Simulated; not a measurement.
# P: one atom moved over a plane, part 3 of 3

The task, for P: map the energy of atom 1 (P) over a plane.

DFT PBEsol, scalar-relativistic, plane waves, PAW. Earlier steps stand in the parts before.

## 21. At p = 0.100, q = 0.200

input.yaml reads:

```yaml
crystal:
  lattice:
    - [3.28372772, 0.0, 0.0]
    - [0.0, 34.85703099, 0.0]
    - [0.0, 0.0, 4.63208471]
  atoms:
    - { symbol: P, position: [0.0215336606, 0.9722900215, 0.6353278233] }
    - { symbol: P, position: [0.0, 0.02973857, 0.40784928] }
    - { symbol: P, position: [0.5, 0.02973857, 0.09215072] }
    - { symbol: P, position: [0.5, 0.97026143, 0.90784928] }
basis:
  ecutwfc: 420
kpoints:
  mp_grid: { grid: [8, 1, 6] }
hamiltonian:
  xc: pbesol
scf:
  occupations: { method: gaussian, width: 0.05 }
output:
  forces: true
  stress: true
  eigenvalues: true
```

On the command line:

```
dft run input.yaml --threads 1 --pin off --max-ram 2560MiB --backend cpu --events-out ev --progress --plain --runs-dir out
```

Log, cut to the lines that bear on the results:

```text
[...]
SCF converged after 7 iterations
Free energy (F): -2959.492314 eV
[...]
E sigma→0 (E₀):  -2959.492314 eV
Fermi energy:    -2.829288 eV
[...]
--- Forces (eV/Å), atoms counted from 1 ---
  atom   1  P     -1.48991033    -0.30142257    -3.33847591
  atom   2  P      0.09109634     0.33473486     0.39806820
  atom   3  P      0.07968633    -0.18182707     0.18529298
  atom   4  P      1.31912619     0.14855491     2.75510389
[...]
--- Stress (GPa, compression-positive) ---
        0.709419       0.075159       0.528141
        0.075159       0.089335       0.294146
        0.528142       0.294146       0.943520
  P = ⅓ Tr σ = 0.5808 GPa (5.808 kbar)
--- Band table (eV; the first three rows and the last of 26) ---
  k-point 0: bands = ["-18.8749", "-16.3844", "-12.4854", "-9.3513", "-8.0833", "-7.6007", "-7.5193", "-5.6608", "-4.8898", "-3.2318", "-2.4407", "-2.3050", "-1.0025", "0.1478"]
[...]
```

Run time: 22 s. Hardware: 1 thread of Arm Neoverse V1, shared host; peak memory 0.56 GiB.

## 22. At p = 0.200, q = -0.100

input.yaml: that of step 21 with these lines changed.

```diff
@@ -6,3 +6,3 @@
   atoms:
-    - { symbol: P, position: [0.0215336606, 0.9722900215, 0.6353278233] }
+    - { symbol: P, position: [0.0430673211, 0.9743186131, 0.5705621684] }
     - { symbol: P, position: [0.0, 0.02973857, 0.40784928] }
@@ -22 +22,5 @@
   eigenvalues: true
+  write_density: true
+  write_potential: true
+  elf: true
+  volumetric_format: npy
```

On the command line:

```
dft run input.yaml --threads 1 --pin off --max-ram 2560MiB --backend cpu --events-out ev --progress --plain --runs-dir out
```

Log, cut to the lines that bear on the results:

```text
[...]
SCF converged after 8 iterations
Free energy (F): -2959.613343 eV
[...]
E sigma→0 (E₀):  -2959.613343 eV
Fermi energy:    -2.967415 eV
[...]
--- Forces (eV/Å), atoms counted from 1 ---
  atom   1  P     -1.19632581    -2.21012344     1.11584639
  atom   2  P      0.07420615     2.02113651    -0.20815847
  atom   3  P      0.12771116     0.04068569    -0.30566005
  atom   4  P      0.99440419     0.14828811    -0.60202483
[...]
--- Stress (GPa, compression-positive) ---
       -0.155693       0.075378       0.477015
        0.075378       1.197254      -0.274218
        0.477015      -0.274218      -0.201332
  P = ⅓ Tr σ = 0.2801 GPa (2.801 kbar)
--- Band table (eV; the first three rows and the last of 26) ---
  k-point 0: bands = ["-18.6912", "-15.7235", "-13.1533", "-9.1661", "-8.2488", "-7.9280", "-6.7982", "-5.1042", "-4.5962", "-3.4714", "-2.1072", "-1.9401", "-0.9115", "-0.1382"]
[...]
```

Wall time 30 s (1 thread of Arm Neoverse V1, shared host); peak memory 0.56 GiB.

Density in a lattice plane of the grid's cell (edges 3.28 and 4.63 Å, at 0.030 of the third edge), which holds P.

Values in e/Å³, 12 rows by 8 columns:
```
0.05 0.09 0.23 0.47 0.60 0.48 0.23 0.09
0.04 0.06 0.10 0.18 0.22 0.18 0.10 0.06
0.08 0.07 0.07 0.07 0.08 0.07 0.07 0.07
0.23 0.19 0.11 0.06 0.04 0.06 0.10 0.18
0.61 0.48 0.23 0.09 0.06 0.09 0.23 0.48
0.49 0.62 0.43 0.16 0.10 0.16 0.43 0.62
0.05 0.41 0.58 0.27 0.18 0.28 0.59 0.41
0.29 0.68 0.73 0.45 0.36 0.45 0.73 0.68
0.63 0.73 0.77 0.73 0.64 0.73 0.76 0.73
0.35 0.45 0.73 0.68 0.32 0.67 0.72 0.45
0.17 0.27 0.58 0.42 0.06 0.42 0.58 0.27
0.09 0.16 0.42 0.61 0.51 0.62 0.43 0.16
```
Columns run along the first of these edges and rows up along the second, over one cell in 8 and 12 even steps from the bottom left corner. Atoms in the plane (fractional): P at (0.00, 0.41), P at (0.50, 0.09).

ELF in the same plane.

Ten even steps from ' ' (0.01) to '@' (0.88):
```
    ::==**%%@@@@@@@@@@@@@@%%##==::  
    ..--++##%%@@@@@@@@@@%%##++--..  
      ..::==**##%%%%%%%%**++--..    
          ..--==++++++==--....      
......        ..........        ....
++++==::....              ....--==++
%%%%##**==::..          ..::==**##%%
@@@@@@%%##++::..      ..--++##%%@@@@
%%%%@@%%%%**==::    ..::==**%%%%@@%%
::--++######++--......--++##%%##++--
    ..++####**==::..::==**####++..  
    ..++##%%##++------++##%%%%++..  
    --##@@@@%%**++==++**%%@@@@##--  
::==##@@@@@@@@%%******%%@@@@@@@@##==
**##%%@@@@@@@@%%##**##%%@@@@@@@@%%##
****%%@@@@@@@@##==::==##@@@@@@@@%%**
==++**%%@@@@##--      --##@@@@%%**++
::--++##%%%%++..      ..++%%%%##++--
..::==**####++..      ..++####**==::
  ..--++##%%##**==--==**##%%##++--..
```
Columns run along the first of these edges and rows up along the second, over one cell in 18 and 20 even steps from the bottom left corner. Atoms in the plane (fractional): P at (0.00, 0.41), P at (0.50, 0.09).

Both are smooth fields of the valence electrons: close to the nuclei they are not physical.

Maxima of ELF outside the ion cores: 0.98 beside P, off the lines to its neighbours, 0.9 Å from P; 0.91 on the P–P line, 1.0 Å from P.

## 23. At p = 0.200, q = 0.100

input.yaml: that of step 22 with these lines changed.

```diff
@@ -6,3 +6,3 @@
   atoms:
-    - { symbol: P, position: [0.0430673211, 0.9743186131, 0.5705621684] }
+    - { symbol: P, position: [0.0430673211, 0.9743186131, 0.6137392716] }
     - { symbol: P, position: [0.0, 0.02973857, 0.40784928] }
```

On the command line:

```
dft run input.yaml --threads 1 --pin off --max-ram 2560MiB --backend cpu --events-out ev --progress --plain --runs-dir out
```

Log, cut to the lines that bear on the results:

```text
[...]
SCF converged after 7 iterations
Free energy (F): -2959.560338 eV
[...]
E sigma→0 (E₀):  -2959.560338 eV
Fermi energy:    -2.820778 eV
[...]
--- Forces (eV/Å), atoms counted from 1 ---
  atom   1  P     -2.22845807    -1.27907051    -1.79561121
  atom   2  P      0.15405051     1.25277170     0.09625933
  atom   3  P      0.14849114    -0.14310546     0.10707570
  atom   4  P      1.92592009     0.16941726     1.59228543
[...]
--- Stress (GPa, compression-positive) ---
        0.321731       0.094310       0.835120
        0.094310       0.640503       0.050663
        0.835120       0.050664       0.697554
  P = ⅓ Tr σ = 0.5533 GPa (5.533 kbar)
--- Band table (eV; the first three rows and the last of 26) ---
  k-point 0: bands = ["-18.8487", "-16.2047", "-12.8677", "-9.3184", "-8.2118", "-7.7045", "-7.1547", "-5.5062", "-4.8372", "-3.2688", "-2.3764", "-2.1817", "-1.0368", "-0.0127"]
[...]
```

Wall time 30 s (1 thread of Arm Neoverse V1, shared host); peak memory 0.56 GiB.

Density in a lattice plane of the grid's cell (edges 3.28 and 4.63 Å, at 0.030 of the third edge), which holds P.

Values in e/Å³, 12 rows by 8 columns:
```
0.06 0.09 0.23 0.48 0.61 0.48 0.23 0.09
0.05 0.06 0.10 0.18 0.22 0.18 0.10 0.06
0.08 0.08 0.07 0.07 0.08 0.07 0.07 0.07
0.24 0.19 0.11 0.06 0.04 0.06 0.10 0.19
0.62 0.49 0.24 0.09 0.06 0.09 0.23 0.48
0.49 0.62 0.43 0.17 0.10 0.17 0.43 0.62
0.05 0.41 0.59 0.28 0.18 0.28 0.60 0.41
0.29 0.68 0.73 0.45 0.36 0.45 0.73 0.69
0.64 0.73 0.77 0.73 0.64 0.72 0.76 0.73
0.35 0.45 0.73 0.68 0.32 0.67 0.72 0.45
0.17 0.27 0.58 0.42 0.06 0.42 0.58 0.27
0.09 0.16 0.43 0.62 0.51 0.62 0.43 0.16
```
Columns run along the first of these edges and rows up along the second, over one cell in 8 and 12 even steps from the bottom left corner. Atoms in the plane (fractional): P at (0.00, 0.41), P at (0.50, 0.09).

ELF in the same plane.

Ten even steps from '0' (0.01) to '9' (0.88):
```
002468999999987420
001357899999875310
000124678888642100
000001245554311000
111000011111000011
554311000000011345
887642100000124678
999875210001357899
889886421012468899
335777531113578763
001577642124677510
001588753335788510
003799865456899730
247999986668999974
678999987678999987
668999974247999986
456899730003799865
235788510001588753
124677510002577642
113578764346887531
```
Columns run along the first of these edges and rows up along the second, over one cell in 18 and 20 even steps from the bottom left corner. Atoms in the plane (fractional): P at (0.00, 0.41), P at (0.50, 0.09).

Both are smooth fields of the valence electrons: close to the nuclei they are not physical.

The highest ELF values outside the cores: 0.98 beside P, off the lines to its neighbours, 0.9 Å from P; 0.90 on the P–P line, 0.9 Å from P.

## 24. p = -0.100, q = -0.100

input.yaml: that of step 23 with these lines changed.

```diff
@@ -6,3 +6,3 @@
   atoms:
-    - { symbol: P, position: [0.0430673211, 0.9743186131, 0.6137392716] }
+    - { symbol: P, position: [-0.0215336606, 0.9682328385, 0.5705621684] }
     - { symbol: P, position: [0.0, 0.02973857, 0.40784928] }
@@ -22,5 +22 @@
   eigenvalues: true
-  write_density: true
-  write_potential: true
-  elf: true
-  volumetric_format: npy
```

On the command line:

```
dft run input.yaml --threads 1 --pin off --max-ram 2560MiB --backend cpu --events-out ev --progress --plain --runs-dir out
```

Log, cut to the lines that bear on the results:

```text
[...]
SCF converged after 7 iterations
Free energy (F): -2959.824927 eV
[...]
E sigma→0 (E₀):  -2959.824927 eV
Fermi energy:    -2.911815 eV
[...]
--- Forces (eV/Å), atoms counted from 1 ---
  atom   1  P      0.63371901     0.53542767     0.86630160
  atom   2  P     -0.07611192    -0.45680668     0.22077563
  atom   3  P     -0.05263631     0.22760128    -0.50352825
  atom   4  P     -0.50496861    -0.30624116    -0.58356981
[...]
--- Stress (GPa, compression-positive) ---
       -0.259346      -0.094203      -0.219559
       -0.094202      -0.155084      -0.195668
       -0.219559      -0.195668      -0.493271
  P = ⅓ Tr σ = -0.3026 GPa (-3.026 kbar)
--- Band table (eV; the first three rows and the last of 26) ---
  k-point 0: bands = ["-18.2817", "-15.7582", "-12.5289", "-9.0072", "-8.1474", "-7.8113", "-6.5326", "-5.1061", "-4.7762", "-3.3536", "-2.4700", "-1.6926", "-0.6050", "0.0683"]
[...]
```

Run time: 21 s. Hardware: 1 thread of Arm Neoverse V1, shared host; peak memory 0.56 GiB.

## 25. Point p = -0.100, q = 0.100

input.yaml: that of step 24 with these lines changed.

```diff
@@ -6,3 +6,3 @@
   atoms:
-    - { symbol: P, position: [-0.0215336606, 0.9682328385, 0.5705621684] }
+    - { symbol: P, position: [-0.0215336606, 0.9682328385, 0.6137392716] }
     - { symbol: P, position: [0.0, 0.02973857, 0.40784928] }
```

On the command line:

```
dft run input.yaml --threads 1 --pin off --max-ram 2560MiB --backend cpu --events-out ev --progress --plain --runs-dir out
```

Log, cut to the lines that bear on the results:

```text
Warning: RAYON_NUM_THREADS=1 ignored (pool sized by the plan → 1); use --threads N
[...]
Pseudopotentials: kind: paw
Pseudopotential: P, paw, valence charge 5, recommended cutoff 420 eV (normal), P.paw
Functional definition: PBEsol
[...]
Crystal: 4 atoms, lattice volume = 530.193 Å³
Basis set: ecut = 420 eV, 10485 PW (Γ), exchange–correlation on 48×480×64 points (8 copies of the dense FFT grid, shifted against one another)
[...]
  atom   4  P     -0.96626267    -0.03230623     1.59238800
[...]
--- Stress (GPa, compression-positive) ---
        0.138404      -0.112660      -0.397244
       -0.112660      -0.311585       0.195773
       -0.397244       0.195773       0.432903
  P = ⅓ Tr σ = 0.0866 GPa (0.866 kbar)
--- Band table (eV; the first three rows and the last of 26) ---
  k-point 0: bands = ["-18.5169", "-16.2399", "-12.2904", "-9.1530", "-7.9598", "-7.7606", "-6.9985", "-5.5007", "-4.9420", "-3.2033", "-2.6427", "-2.0790", "-0.9267", "0.2543"]
[...]
```

Run time: 20 s. Hardware: 1 thread of Arm Neoverse V1, shared host; peak memory 0.56 GiB.

## 26. Point p = 0.100, q = -0.100

input.yaml: that of step 25 with these lines changed.

```diff
@@ -6,3 +6,3 @@
   atoms:
-    - { symbol: P, position: [-0.0215336606, 0.9682328385, 0.6137392716] }
+    - { symbol: P, position: [0.0215336606, 0.9722900215, 0.5705621684] }
     - { symbol: P, position: [0.0, 0.02973857, 0.40784928] }
```

On the command line:

```
dft run input.yaml --threads 1 --pin off --max-ram 2560MiB --backend cpu --events-out ev --progress --plain --runs-dir out
```

Log, cut to the lines that bear on the results:

```text
Warning: RAYON_NUM_THREADS=1 ignored (pool sized by the plan → 1); use --threads N
[...]
Pseudopotentials: kind: paw
Pseudopotential: P, paw, valence charge 5, recommended cutoff 420 eV (normal), P.paw
Functional definition: PBEsol
[...]
Crystal: 4 atoms, lattice volume = 530.193 Å³
Basis set: ecut = 420 eV, 10485 PW (Γ), exchange–correlation on 48×480×64 points (8 copies of the dense FFT grid, shifted against one another)
[...]
  atom   4  P      0.50618645     0.00088092    -0.70012641
[...]
--- Stress (GPa, compression-positive) ---
       -0.215722       0.061557       0.232870
        0.061557       0.666140      -0.204939
        0.232870      -0.204938      -0.362486
  P = ⅓ Tr σ = 0.0293 GPa (0.293 kbar)
--- Band table (eV; the first three rows and the last of 26) ---
  k-point 0: bands = ["-18.5434", "-15.7283", "-12.9360", "-9.1191", "-8.1362", "-7.9534", "-6.7235", "-5.0391", "-4.7501", "-3.4427", "-2.2062", "-1.8117", "-0.6994", "-0.1939"]
[...]
```

It took 20 s on 1 thread of Arm Neoverse V1, shared host; peak memory 0.55 GiB.

## 27. p = 0.100, q = 0.100

input.yaml: that of step 26 with these lines changed.

```diff
@@ -6,3 +6,3 @@
   atoms:
-    - { symbol: P, position: [0.0215336606, 0.9722900215, 0.5705621684] }
+    - { symbol: P, position: [0.0215336606, 0.9722900215, 0.6137392716] }
     - { symbol: P, position: [0.0, 0.02973857, 0.40784928] }
```

On the command line:

```
dft run input.yaml --threads 1 --pin off --max-ram 2560MiB --backend cpu --events-out ev --progress --plain --runs-dir out
```

Log, cut to the lines that bear on the results:

```text
[...]
SCF converged after 7 iterations
Free energy (F): -2959.743828 eV
[...]
E sigma→0 (E₀):  -2959.743828 eV
Fermi energy:    -2.811342 eV
[...]
--- Forces (eV/Å), atoms counted from 1 ---
  atom   1  P     -1.12677733    -0.56301204    -1.70793205
  atom   2  P      0.08370985     0.53859089     0.27461827
  atom   3  P      0.07048100    -0.09567088     0.00657076
  atom   4  P      0.97258901     0.12010066     1.42673794
[...]
--- Stress (GPa, compression-positive) ---
        0.201585       0.072524       0.412396
        0.072524       0.265410       0.139692
        0.412396       0.139692       0.522649
  P = ⅓ Tr σ = 0.3299 GPa (3.299 kbar)
--- Band table (eV; the first three rows and the last of 26) ---
  k-point 0: bands = ["-18.7308", "-16.2109", "-12.6637", "-9.2701", "-8.0793", "-7.7513", "-7.1535", "-5.4961", "-4.9073", "-3.2516", "-2.3855", "-2.1592", "-0.9602", "-0.0007"]
[...]
```

It took 21 s on 1 thread of Arm Neoverse V1, shared host; peak memory 0.56 GiB.

## 28. The scan collected

Energy above the undisturbed cell in eV/cell; points alike by symmetry are filled in, and a dash was not computed:

```
 p \ q  -0.200  -0.100  0.000  0.100  0.200
-0.200   0.321   0.198  0.190  0.322  0.613
-0.100   0.213   0.074  0.048  0.158  0.421
 0.000   0.189   0.038  0.000  0.098  0.348
 0.100   0.265   0.105  0.060  0.155  0.407
 0.200   0.453   0.286  0.239  0.339  0.603
```

Pressure in GPa:

```csv
p \ q,-0.200,-0.100,0.000,0.100,0.200
-0.200,-0.5,-0.4,-0.2,0.1,0.4
-0.100,-0.4,-0.3,-0.1,0.1,0.4
0.000,-0.2,-0.2,0.0,0.2,0.4
0.100,0.0,0.0,0.1,0.3,0.6
0.200,0.2,0.3,0.4,0.6,0.8
```

Gap on the mesh in eV:

```csv
p \ q,-0.200,-0.100,0.000,0.100,0.200
-0.200,0.60,0.70,0.53,0.39,0.28
-0.100,0.76,0.88,0.71,0.56,0.44
0.000,0.91,1.03,0.88,0.73,0.58
0.100,1.02,1.08,1.04,0.85,0.57
0.200,0.96,1.01,0.99,0.79,0.51
```

## 29. What came out

What follows sums up all 3 parts.

```
                         quantity                                      value
                    highest point  0.613 eV/cell at (p, q) = (-0.200, 0.200)
lowest point away from the origin           0.038 eV/cell at (0.000, -0.100)
```

What this shows: The undisturbed cell is the lowest computed point. Read as harmonic, the points at ±0.100 Å give force constants of 10.82 eV/Å² along p and 13.56 eV/Å² along q: the atom moves more easily along p. The gap on the mesh runs from 0.28 to 1.08 eV over the map. The cell holds empty space of several Å, a single layer or slab in vacuum, so volume, pressure and the long edge depend on that space.
